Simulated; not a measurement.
**CH₂FGaO: one molecule under many settings**

How do the results and run time of CH₂FGaO respond when the settings are drawn wide?

Program: an electronic-structure code, Gaussian basis. Level of theory: the settings change from run to run. These are calculated values, not measurements.

### 1 The geometry

The structure was relaxed beforehand with PBE0-D4 in a triple-zeta def2 set.

6 atoms, charge 0, spin multiplicity 1.

Atoms are counted from 1 here; the program's logs count them from 0.

Bond lengths: O1–C2 1.202 Å, C2–Ga3 2.030 Å, C2–H5 1.115 Å, Ga3–F4 1.762 Å, Ga3–H6 1.556 Å. Angles: O1–C2–Ga3 120.5°, O1–C2–H5 119.9°, Ga3–C2–H5 119.6°, C2–Ga3–F4 112.4°, C2–Ga3–H6 131.1°, F4–Ga3–H6 116.5°.

### 2 r2SCANh/aug-cc-pVTZ

This run has charge -1, multiplicity 2, restricted open-shell orbitals, D3(BJ) dispersion.

Input file in.yaml:

```yaml
crystal:
  periodic: [false, false, false]
  atoms:
    - {symbol: O, position_ang: [1.823955, 0.413302, -0.824141]}
    - {symbol: C, position_ang: [0.714709, -0.048213, -0.856694]}
    - {symbol: Ga, position_ang: [-0.500553, 0.078856, 0.764180]}
    - {symbol: F, position_ang: [-2.072300, -0.667166, 0.484947]}
    - {symbol: H, position_ang: [0.348363, -0.550217, -1.782358]}
    - {symbol: H, position_ang: [-0.272173, 0.709439, 2.167866]}
basis:
  gaussian: {orbitals: aug-cc-pVTZ}
total_charge: -1
magnetization: {spin_polarized: false, initial_magnetization: 1}
hamiltonian: {xc: {name: r2SCANh}, dispersion: d3bj}
output: {forces: true}
```

Started as:

```
$ dft run in.yaml --threads 2 --pin off --events-out ev --progress --plain --max-ram 4352MiB
```

Output:

```text
Warning: the engine holds no damping parameters fitted to this dispersion correction and functional, so the run takes those fitted to r2scanh beside the three-body term, which d3bj leaves out (hamiltonian.dispersion, under Limitations)
Functional definition: r2SCANh
  name "r2SCANh"
  cite "Bursch, Neugebauer, Ehlert & Grimme, J. Chem. Phys. 156, 134105 (2022) doi:10.1063/5.0086040"
  cite "Furness, Kaplan, Ning, Perdew & Sun, J. Phys. Chem. Lett. 11, 8208 (2020) doi:10.1021/acs.jpclett.0c02405"
  cite "Furness, Kaplan, Ning, Perdew & Sun, J. Phys. Chem. Lett. 11, 9248 (2020) doi:10.1021/acs.jpclett.0c03077"
  parent r2scan
  parameter a = 0.1
  parameter k0 = 0.174
  parameter k1 = 0.065
  parameter a1 = 4.9479
  exchange = (1 - a)*r2scan_x(k0 = k0, k1 = k1, a1 = a1) + a*exact_x
  correlation = r2scan_c
1208 factors; their error is unknown
mean field evaluation 1: about -58208.6545 eV, gradient 3.8e1 eV
mean field evaluation 2: about -58179.5669 eV, gradient 1.0e2 eV
mean field evaluation 4: about -58211.9588 eV, gradient 5.9e0 eV
mean field evaluation 8: about -58212.0570 eV, gradient 2.8e-1 eV
mean field evaluation 16: about -58212.1357 eV, gradient 8.9e-4 eV
mean field evaluation 32: about -58212.0972 eV, gradient 2.7e0 eV
mean field evaluation 64: about -58211.5499 eV, gradient 4.9e0 eV
mean field -58212.13568453 eV, -2139.2565288038 hartree, gradient 1.8e-5 eV, S^2 0.750000; 5 other end points of the search recorded, 0 dependent functions left out
the calculation of the forces begins
reference -58212.13574031 eV, -2139.2565308537 hartree; 29, 28 occupied and 214, 215 virtual orbitals, 1208 factors
Total energy: -58212.15941007 eV, -2139.2574007012 hartree
Atom 0 at     1.823955     0.413302    -0.824141 Å, force     2.595092     0.917689    -0.351066 eV/Å
Atom 1 at     0.714709    -0.048213    -0.856694 Å, force    -2.605161    -0.545435     1.336047 eV/Å
Atom 2 at    -0.500553     0.078856     0.764180 Å, force     1.351354     0.154252    -1.033654 eV/Å
Atom 3 at    -2.072300    -0.667166     0.484947 Å, force    -1.122620    -0.448767     0.018654 eV/Å
Atom 4 at     0.348363    -0.550217    -1.782358 Å, force    -0.150276    -0.112906    -0.135642 eV/Å
Atom 5 at    -0.272173     0.709439     2.167866 Å, force    -0.068389     0.035168     0.165660 eV/Å
Dipole moment:    -0.241917    -0.048936     0.128933 e Å
```

Wall time 57 s (2 threads of Arm Neoverse V1, shared host); peak memory 1.1 GiB.

Largest force 2.978 eV/Å.

### 3 B3LYP5/def2-TZVPP

Set apart from the defaults: the search for lower states set to off.

Edit in.yaml of step 2 so:

```diff
@@ -10,6 +10,4 @@
 basis:
-  gaussian: {orbitals: aug-cc-pVTZ}
-total_charge: -1
-magnetization: {spin_polarized: false, initial_magnetization: 1}
-hamiltonian: {xc: {name: r2SCANh}, dispersion: d3bj}
-output: {forces: true}
+  gaussian: {orbitals: def2-TZVPP}
+hamiltonian: {xc: {name: B3LYP5}}
+scf: {lower_state_search: off}
```

Same command.

Output:

```text
Functional definition: B3LYP5
  name "B3LYP5"
  cite "Stephens, Devlin, Chabalowski & Frisch, J. Phys. Chem. 98, 11623 (1994) doi:10.1021/j100096a001"
  cite "Becke, Phys. Rev. A 38, 3098 (1988) doi:10.1103/PhysRevA.38.3098"
  cite "Lee, Yang & Parr, Phys. Rev. B 37, 785 (1988) doi:10.1103/PhysRevB.37.785"
  cite "Vosko, Wilk & Nusair, Can. J. Phys. 58, 1200 (1980) doi:10.1139/p80-159"
  parameter a0 = 0.2
  parameter ax = 0.72
  parameter ac = 0.81
  exchange = (1 - a0 - ax)*slater_x + ax*b88_x + a0*exact_x
  correlation = (1 - ac)*vwn5_c + ac*lyp_c
these checks for a lower state are left out or cut short: stability, starts, cluster_reference, orbital_swaps, neighbouring_geometries, increment
1008 factors; their error is unknown
mean field evaluation 1: about -58202.7574 eV, gradient 6.6e1 eV
mean field evaluation 2: about -58178.1827 eV, gradient 1.4e2 eV
mean field evaluation 4: about -58209.3235 eV, gradient 9.9e0 eV
mean field evaluation 8: about -58209.4869 eV, gradient 2.5e-1 eV
mean field evaluation 16: about -58209.6459 eV, gradient 2.5e-5 eV
mean field -58209.64593165 eV, -2139.1650320730 hartree, gradient 6.7e-6 eV, S^2 0.000000; 0 other end points of the search recorded, 0 dependent functions left out
reference -58209.64616480 eV, -2139.1650406411 hartree; 28, 28 occupied and 141, 141 virtual orbitals, 1008 factors
Total energy: -58209.64616480 eV, -2139.1650406411 hartree
Checks for a lower state left out: stability, starts, cluster_reference, orbital_swaps, neighbouring_geometries, increment
```

Wall time 2 s (2 threads of Arm Neoverse V1, shared host).

### 4 r2SCAN50/cc-pVTZ-DK

Edit in.yaml of step 3 so:

```diff
@@ -10,4 +10,4 @@
 basis:
-  gaussian: {orbitals: def2-TZVPP}
-hamiltonian: {xc: {name: B3LYP5}}
-scf: {lower_state_search: off}
+  gaussian: {orbitals: cc-pVTZ-DK}
+hamiltonian: {xc: {name: r2SCAN50}}
+output: {forces: true}
```

Same command.

Output:

```text
Functional definition: r2SCAN50
  name "r2SCAN50"
  cite "Bursch, Neugebauer, Ehlert & Grimme, J. Chem. Phys. 156, 134105 (2022) doi:10.1063/5.0086040"
  cite "Furness, Kaplan, Ning, Perdew & Sun, J. Phys. Chem. Lett. 11, 8208 (2020) doi:10.1021/acs.jpclett.0c02405"
  cite "Furness, Kaplan, Ning, Perdew & Sun, J. Phys. Chem. Lett. 11, 9248 (2020) doi:10.1021/acs.jpclett.0c03077"
  parent r2scan
  parameter a = 0.5
  parameter k0 = 0.174
  parameter k1 = 0.065
  parameter a1 = 4.9479
  exchange = (1 - a)*r2scan_x(k0 = k0, k1 = k1, a1 = a1) + a*exact_x
  correlation = r2scan_c
1125 factors; their error is unknown
mean field evaluation 1: about -58723.7617 eV, gradient 5.0e1 eV
mean field evaluation 2: about -58720.6724 eV, gradient 6.9e1 eV
mean field evaluation 4: about -58727.8195 eV, gradient 3.0e0 eV
mean field evaluation 8: about -58727.8348 eV, gradient 5.6e-2 eV
mean field evaluation 16: about -58728.3071 eV, gradient 3.6e-5 eV
mean field -58728.30714583 eV, -2158.2254801329 hartree, gradient 3.6e-5 eV, S^2 0.000000; 0 other end points of the search recorded, 0 dependent functions left out
the calculation of the forces begins
reference -58728.30715341 eV, -2158.2254804114 hartree; 28, 28 occupied and 133, 133 virtual orbitals, 1125 factors
Total energy: -58728.30715341 eV, -2158.2254804114 hartree
Relativity: scalar
Atom 0 at     1.823955     0.413302    -0.824141 Å, force    -1.105356    -0.451191    -0.009888 eV/Å
Atom 1 at     0.714709    -0.048213    -0.856694 Å, force     0.636877     0.263691     0.015700 eV/Å
Atom 2 at    -0.500553     0.078856     0.764180 Å, force    -0.283655    -0.135651    -0.052645 eV/Å
Atom 3 at    -2.072300    -0.667166     0.484947 Å, force     0.651272     0.301267     0.095021 eV/Å
Atom 4 at     0.348363    -0.550217    -1.782358 Å, force     0.162541     0.192161     0.330789 eV/Å
Atom 5 at    -0.272173     0.709439     2.167866 Å, force    -0.061679    -0.170277    -0.378977 eV/Å
Dipole moment:     0.032100     0.035933     0.057717 e Å
```

Run time: 7 s. Hardware: 2 threads of Arm Neoverse V1, shared host.

Largest force 1.194 eV/Å, dipole 0.36 D.

### 5 BLYP/def2-SVP

This run has charge -1, multiplicity 2, relativity set to scalar.

Edit in.yaml of step 4 so:

```diff
@@ -10,4 +10,6 @@
 basis:
-  gaussian: {orbitals: cc-pVTZ-DK}
-hamiltonian: {xc: {name: r2SCAN50}}
+  gaussian: {orbitals: def2-SVP}
+total_charge: -1
+magnetization: {spin_polarized: true, initial_magnetization: 1}
+hamiltonian: {xc: {name: BLYP}, pseudopotentials: {relativity: scalar}}
 output: {forces: true}
```

Same command.

Output:

```text
Functional definition: BLYP
  name "BLYP"
  cite "Becke, Phys. Rev. A 38, 3098 (1988) doi:10.1103/PhysRevA.38.3098"
  cite "Lee, Yang & Parr, Phys. Rev. B 37, 785 (1988) doi:10.1103/PhysRevB.37.785"
  parameter beta = 0.0042
  parameter a = 0.04918
  parameter b = 0.132
  parameter c = 0.2533
  parameter d = 0.349
  exchange = b88_x(beta = beta)
  correlation = lyp_c(a = a, b = b, c = c, d = d)
920 factors; their error is unknown
mean field evaluation 1: about -58611.2118 eV, gradient 3.2e1 eV
mean field evaluation 2: about -58569.0222 eV, gradient 9.0e1 eV
mean field evaluation 4: about -58615.0120 eV, gradient 5.2e0 eV
mean field evaluation 8: about -58615.1151 eV, gradient 9.9e-2 eV
mean field evaluation 16: about -58615.0686 eV, gradient 1.3e-4 eV
mean field -58615.06855879 eV, -2154.0640388151 hartree, gradient 9.2e-6 eV, S^2 0.751475; 0 other end points of the search recorded, 0 dependent functions left out
the calculation of the forces begins
reference -58615.06887545 eV, -2154.0640504522 hartree; 29, 28 occupied and 55, 56 virtual orbitals, 920 factors
Total energy: -58615.06887545 eV, -2154.0640504522 hartree
Relativity: scalar
Atom 0 at     1.823955     0.413302    -0.824141 Å, force     3.830461     1.458429    -0.244686 eV/Å
Atom 1 at     0.714709    -0.048213    -0.856694 Å, force    -3.167401    -0.698082     1.531575 eV/Å
Atom 2 at    -0.500553     0.078856     0.764180 Å, force     1.628926     0.257252    -1.059414 eV/Å
Atom 3 at    -2.072300    -0.667166     0.484947 Å, force    -1.765813    -0.733767    -0.042698 eV/Å
Atom 4 at     0.348363    -0.550217    -1.782358 Å, force    -0.522499    -0.488259    -0.723512 eV/Å
Atom 5 at    -0.272173     0.709439     2.167866 Å, force    -0.003674     0.204427     0.538736 eV/Å
Dipole moment:    -0.190735    -0.042743     0.089917 e Å
```

It took 2.2 s on 2 threads of Arm Neoverse V1, shared host.

Largest force 4.106 eV/Å, ⟨S²⟩ 0.751.

### 6 B3LYP/def2-mTZVP

This run has density fitting with cc-pVTZ-jkfit, D4 dispersion.

Edit in.yaml of step 5 so:

```diff
@@ -10,6 +10,3 @@
 basis:
-  gaussian: {orbitals: def2-SVP}
-total_charge: -1
-magnetization: {spin_polarized: true, initial_magnetization: 1}
-hamiltonian: {xc: {name: BLYP}, pseudopotentials: {relativity: scalar}}
-output: {forces: true}
+  gaussian: {orbitals: def2-mTZVP, fitting: {mean_field: cc-pVTZ-jkfit}}
+hamiltonian: {xc: {name: B3LYP}, dispersion: d4}
```

Same command.

Output:

```text
Functional definition: B3LYP
  name "B3LYP"
  cite "Stephens, Devlin, Chabalowski & Frisch, J. Phys. Chem. 98, 11623 (1994) doi:10.1021/j100096a001"
  cite "Becke, Phys. Rev. A 38, 3098 (1988) doi:10.1103/PhysRevA.38.3098"
  cite "Lee, Yang & Parr, Phys. Rev. B 37, 785 (1988) doi:10.1103/PhysRevB.37.785"
  cite "Vosko, Wilk & Nusair, Can. J. Phys. 58, 1200 (1980) doi:10.1139/p80-159"
  parameter a0 = 0.2
  parameter ax = 0.72
  parameter ac = 0.81
  exchange = (1 - a0 - ax)*slater_x + ax*b88_x + a0*exact_x
  correlation = (1 - ac)*vwn_rpa_c + ac*lyp_c
504 factors; integrals over basis functions are off by at most 1.9e-1 eV
mean field evaluation 1: about -58208.4837 eV, gradient 6.5e1 eV
mean field evaluation 2: about -58183.4342 eV, gradient 1.4e2 eV
mean field evaluation 4: about -58215.0551 eV, gradient 9.7e0 eV
mean field evaluation 8: about -58215.2136 eV, gradient 2.3e-1 eV
mean field -58215.21363436 eV, -2139.3696413738 hartree, gradient 2.9e-5 eV, S^2 0.000000; 0 other end points of the search recorded, 0 dependent functions left out
reference -58215.21386631 eV, -2139.3696498977 hartree; 28, 28 occupied and 76, 76 virtual orbitals, 504 factors
Total energy: -58215.37146472 eV, -2139.3754415323 hartree
```

It took 1.3 s on 2 threads of Arm Neoverse V1, shared host.

### 7 wB97X/x2c-TZVPPall

Options: unrestricted orbitals, a grid of angular degree 23, high accuracy.

Edit in.yaml of step 6 so:

```diff
@@ -10,3 +10,5 @@
 basis:
-  gaussian: {orbitals: def2-mTZVP, fitting: {mean_field: cc-pVTZ-jkfit}}
-hamiltonian: {xc: {name: B3LYP}, dispersion: d4}
+  gaussian: {orbitals: x2c-TZVPPall, final_grid: {core_spheres: 8, valence_spheres: 7, degree: 23}}
+magnetization: {spin_polarized: true, initial_magnetization: 0}
+hamiltonian: {xc: {name: wB97X}}
+accuracy: high
```

Launched as before.

Output:

```text
Functional definition: wB97X
  name "wB97X"
  cite "Chai & Head-Gordon, J. Chem. Phys. 128, 084106 (2008) doi:10.1063/1.2834918"
  cite "Becke, J. Chem. Phys. 107, 8554 (1997) doi:10.1063/1.475007"
  parameter omega = 0.3/bohr
  parameter cx = 0.157706
  parameter cx1 = 0.726479
  parameter cx2 = 1.04760
  parameter cx3 = -5.70635
  parameter cx4 = 13.2794
  parameter css1 = -4.33879
  parameter css2 = 18.2308
  parameter css3 = -31.7430
  parameter css4 = 17.2901
  parameter cos1 = 2.37031
  parameter cos2 = -11.3995
  parameter cos3 = 6.58405
  parameter cos4 = -3.78132
  # The coefficients of nought are those of the uniform gas.
  exchange = spin_sum(e_x_unif_sr(omega)*poly(b97_u_x, 1 - cx, cx1, cx2, cx3, cx4)) + cx*exact_x_sr(omega)
      + exact_x_lr(omega)
  correlation = spin_sum(e_c_pw_same_spin*poly(b97_u_same, 1, css1, css2, css3, css4))
      + integral(e_c_pw_opposite_spin*poly(b97_u_opposite, 1, cos1, cos2, cos3, cos4))
2787 factors; integrals over basis functions are off by at most 1.6e-8 eV
381 factors; integrals over basis functions are off by at most 2.1e-9 eV
mean field evaluation 1: about -58730.4892 eV, gradient 4.2e1 eV
mean field evaluation 2: about -58726.2045 eV, gradient 6.0e1 eV
mean field evaluation 4: about -58736.0293 eV, gradient 1.6e0 eV
mean field evaluation 8: about -58736.1096 eV, gradient 1.4e-1 eV
mean field evaluation 16: about -58736.1097 eV, gradient 6.1e-5 eV
mean field -58736.10971442 eV, -2158.5122192398 hartree, gradient 3.4e-8 eV, S^2 0.000000; 0 other end points of the search recorded, 0 dependent functions left out
reference -58736.10971125 eV, -2158.5122191233 hartree; 28, 28 occupied and 141, 141 virtual orbitals, 2787 factors
Total energy: -58736.10971125 eV, -2158.5122191233 hartree
Relativity: scalar
```

Wall time 13 s (2 threads of Arm Neoverse V1, shared host); peak memory 1 GiB.

⟨S²⟩ 0.000.

### 8 B97/def2-SVPD

This run has density fitting with cc-pVTZ-jkfit, finite nuclei, the search for lower states set to light.

Edit in.yaml of step 7 so:

```diff
@@ -10,5 +10,4 @@
 basis:
-  gaussian: {orbitals: x2c-TZVPPall, final_grid: {core_spheres: 8, valence_spheres: 7, degree: 23}}
-magnetization: {spin_polarized: true, initial_magnetization: 0}
-hamiltonian: {xc: {name: wB97X}}
-accuracy: high
+  gaussian: {orbitals: def2-SVPD, fitting: {mean_field: cc-pVTZ-jkfit}, nuclear_model: gaussian}
+hamiltonian: {xc: {name: B97}}
+scf: {lower_state_search: light}
```

Same command.

Output:

```text
Functional definition: B97
  name "B97"
  cite "Becke, J. Chem. Phys. 107, 8554 (1997) doi:10.1063/1.475007"
  parameter cx = 0.1943
  parameter cx0 = 0.8094
  parameter cx1 = 0.5073
  parameter cx2 = 0.7481
  parameter css0 = 0.1737
  parameter css1 = 2.3487
  parameter css2 = -2.4868
  parameter cos0 = 0.9454
  parameter cos1 = 0.7471
  parameter cos2 = -4.5961
  exchange = spin_sum(e_x_unif_s*poly(b97_u_x, cx0, cx1, cx2)) + cx*exact_x
  correlation = spin_sum(e_c_pw_same_spin*poly(b97_u_same, css0, css1, css2))
      + integral(e_c_pw_opposite_spin*poly(b97_u_opposite, cos0, cos1, cos2))
504 factors; integrals over basis functions are off by at most 2.4e-1 eV
mean field evaluation 1: about -58189.8843 eV, gradient 6.0e1 eV
mean field evaluation 2: about -58165.0164 eV, gradient 1.3e2 eV
mean field evaluation 4: about -58196.0231 eV, gradient 8.8e0 eV
mean field evaluation 8: about -58196.1614 eV, gradient 1.5e-1 eV
mean field -58196.16146743 eV, -2138.6694871528 hartree, gradient 2.0e-5 eV, S^2 0.000000; 0 other end points of the search recorded, 0 dependent functions left out
reference -58196.16149738 eV, -2138.6694882538 hartree; 28, 28 occupied and 92, 92 virtual orbitals, 504 factors
Total energy: -58196.16149738 eV, -2138.6694882538 hartree
```

Run time: 3.7 s. Hardware: 2 threads of Arm Neoverse V1, shared host.

### 9 r2SCAN50/def2-SVPD

Set apart from the defaults: D3(BJ) dispersion.

Edit in.yaml of step 8 so:

```diff
@@ -10,4 +10,3 @@
 basis:
-  gaussian: {orbitals: def2-SVPD, fitting: {mean_field: cc-pVTZ-jkfit}, nuclear_model: gaussian}
-hamiltonian: {xc: {name: B97}}
-scf: {lower_state_search: light}
+  gaussian: {orbitals: def2-SVPD}
+hamiltonian: {xc: {name: r2SCAN50}, dispersion: d3bj}
```

Same command.

Output:

```text
Warning: the engine holds no damping parameters fitted to this dispersion correction and functional, so the run takes those fitted to r2scan50 beside the three-body term, which d3bj leaves out (hamiltonian.dispersion, under Limitations)
Functional definition: r2SCAN50
  name "r2SCAN50"
  cite "Bursch, Neugebauer, Ehlert & Grimme, J. Chem. Phys. 156, 134105 (2022) doi:10.1063/5.0086040"
  cite "Furness, Kaplan, Ning, Perdew & Sun, J. Phys. Chem. Lett. 11, 8208 (2020) doi:10.1021/acs.jpclett.0c02405"
  cite "Furness, Kaplan, Ning, Perdew & Sun, J. Phys. Chem. Lett. 11, 9248 (2020) doi:10.1021/acs.jpclett.0c03077"
  parent r2scan
  parameter a = 0.5
  parameter k0 = 0.174
  parameter k1 = 0.065
  parameter a1 = 4.9479
  exchange = (1 - a)*r2scan_x(k0 = k0, k1 = k1, a1 = a1) + a*exact_x
  correlation = r2scan_c
1204 factors; their error is unknown
mean field evaluation 1: about -58189.6168 eV, gradient 5.0e1 eV
mean field evaluation 2: about -58185.7209 eV, gradient 7.1e1 eV
mean field evaluation 4: about -58194.0034 eV, gradient 3.1e0 eV
mean field evaluation 8: about -58194.0203 eV, gradient 5.3e-2 eV
mean field evaluation 16: about -58194.5091 eV, gradient 6.9e-5 eV
mean field -58194.50906755 eV, -2138.6087625773 hartree, gradient 6.9e-5 eV, S^2 0.000000; 0 other end points of the search recorded, 0 dependent functions left out
reference -58194.50907695 eV, -2138.6087629230 hartree; 28, 28 occupied and 92, 92 virtual orbitals, 1204 factors
Total energy: -58194.53878379 eV, -2138.6098546293 hartree
```

Wall time 4.4 s (2 threads of Arm Neoverse V1, shared host).

### 10 r2SCANh/cc-pVDZ

Set apart from the defaults: atoms shaken by 0.08 Å, density fitting with cc-pVTZ-jkfit.

Input file in.yaml:

```yaml
crystal:
  periodic: [false, false, false]
  atoms:
    - {symbol: O, position_ang: [1.848819, 0.434854, -0.904166]}
    - {symbol: C, position_ang: [0.799316, -0.072352, -0.889183]}
    - {symbol: Ga, position_ang: [-0.452497, 0.093327, 0.793273]}
    - {symbol: F, position_ang: [-1.943079, -0.564045, 0.602824]}
    - {symbol: H, position_ang: [0.273167, -0.549498, -1.606847]}
    - {symbol: H, position_ang: [-0.322471, 0.627387, 2.096206]}
basis:
  gaussian: {orbitals: cc-pVDZ, fitting: {mean_field: cc-pVTZ-jkfit}}
hamiltonian: {xc: {name: r2SCANh}}
```

Same command.

Output:

```text
Functional definition: r2SCANh
  name "r2SCANh"
  cite "Bursch, Neugebauer, Ehlert & Grimme, J. Chem. Phys. 156, 134105 (2022) doi:10.1063/5.0086040"
  cite "Furness, Kaplan, Ning, Perdew & Sun, J. Phys. Chem. Lett. 11, 8208 (2020) doi:10.1021/acs.jpclett.0c02405"
  cite "Furness, Kaplan, Ning, Perdew & Sun, J. Phys. Chem. Lett. 11, 9248 (2020) doi:10.1021/acs.jpclett.0c03077"
  parent r2scan
  parameter a = 0.1
  parameter k0 = 0.174
  parameter k1 = 0.065
  parameter a1 = 4.9479
  exchange = (1 - a)*r2scan_x(k0 = k0, k1 = k1, a1 = a1) + a*exact_x
  correlation = r2scan_c
504 factors; integrals over basis functions are off by at most 1.6e-1 eV
mean field evaluation 1: about -58201.5804 eV, gradient 4.9e1 eV
mean field evaluation 2: about -58190.3385 eV, gradient 9.3e1 eV
mean field evaluation 4: about -58206.0232 eV, gradient 5.7e0 eV
mean field evaluation 8: about -58206.0942 eV, gradient 8.0e-2 eV
mean field -58206.09420774 eV, -2139.0345086269 hartree, gradient 7.2e-5 eV, S^2 0.000000; 0 other end points of the search recorded, 0 dependent functions left out
reference -58206.09421822 eV, -2139.0345090118 hartree; 28, 28 occupied and 51, 51 virtual orbitals, 504 factors
Total energy: -58206.09421822 eV, -2139.0345090118 hartree
```

It took 1.9 s on 2 threads of Arm Neoverse V1, shared host.

### 11 All runs side by side

```csv
level,charge,multiplicity,geometry,functions,energy (eV),time
r2SCANh/aug-cc-pVTZ,-1,2,relaxed,243,-58212.159,57 s
B3LYP5/def2-TZVPP,0,1,relaxed,169,-58209.646,2 s
r2SCAN50/cc-pVTZ-DK,0,1,relaxed,161,-58728.307,7 s
BLYP/def2-SVP,-1,2,relaxed,84,-58615.069,2.2 s
B3LYP/def2-mTZVP,0,1,relaxed,104,-58215.371,1.3 s
wB97X/x2c-TZVPPall,0,1,relaxed,169,-58736.110,13 s
B97/def2-SVPD,0,1,relaxed,120,-58196.161,3.7 s
r2SCAN50/def2-SVPD,0,1,relaxed,120,-58194.539,4.4 s
r2SCANh/cc-pVDZ,0,1,shaken,79,-58206.094,1.9 s
```

### 12 Outcome

| quantity | value |
| --- | --- |
| runs | 9 |
| quickest | B3LYP/def2-mTZVP, 1.3 s |
| slowest | r2SCANh/aug-cc-pVTZ, 57 s |
| spread of total energies, same state and geometry | 541.6 eV |

In words: r2SCANh/aug-cc-pVTZ took 44 times as long as B3LYP/def2-mTZVP. The jobs differ in tasks and options as well as level. The totals spread over 542 eV; they can't be compared across methods or bases. Some of these runs are scalar-relativistic and others not, which shifts the totals of all-electron atoms past neon by eV; core potentials, where a basis has them, take the core out of the total altogether. At the PBE0-D4/def2-TZVP geometry and in the same state, runs without warnings or point charges leave forces up to 1.19 eV/Å (r2SCAN50/cc-pVTZ-DK).
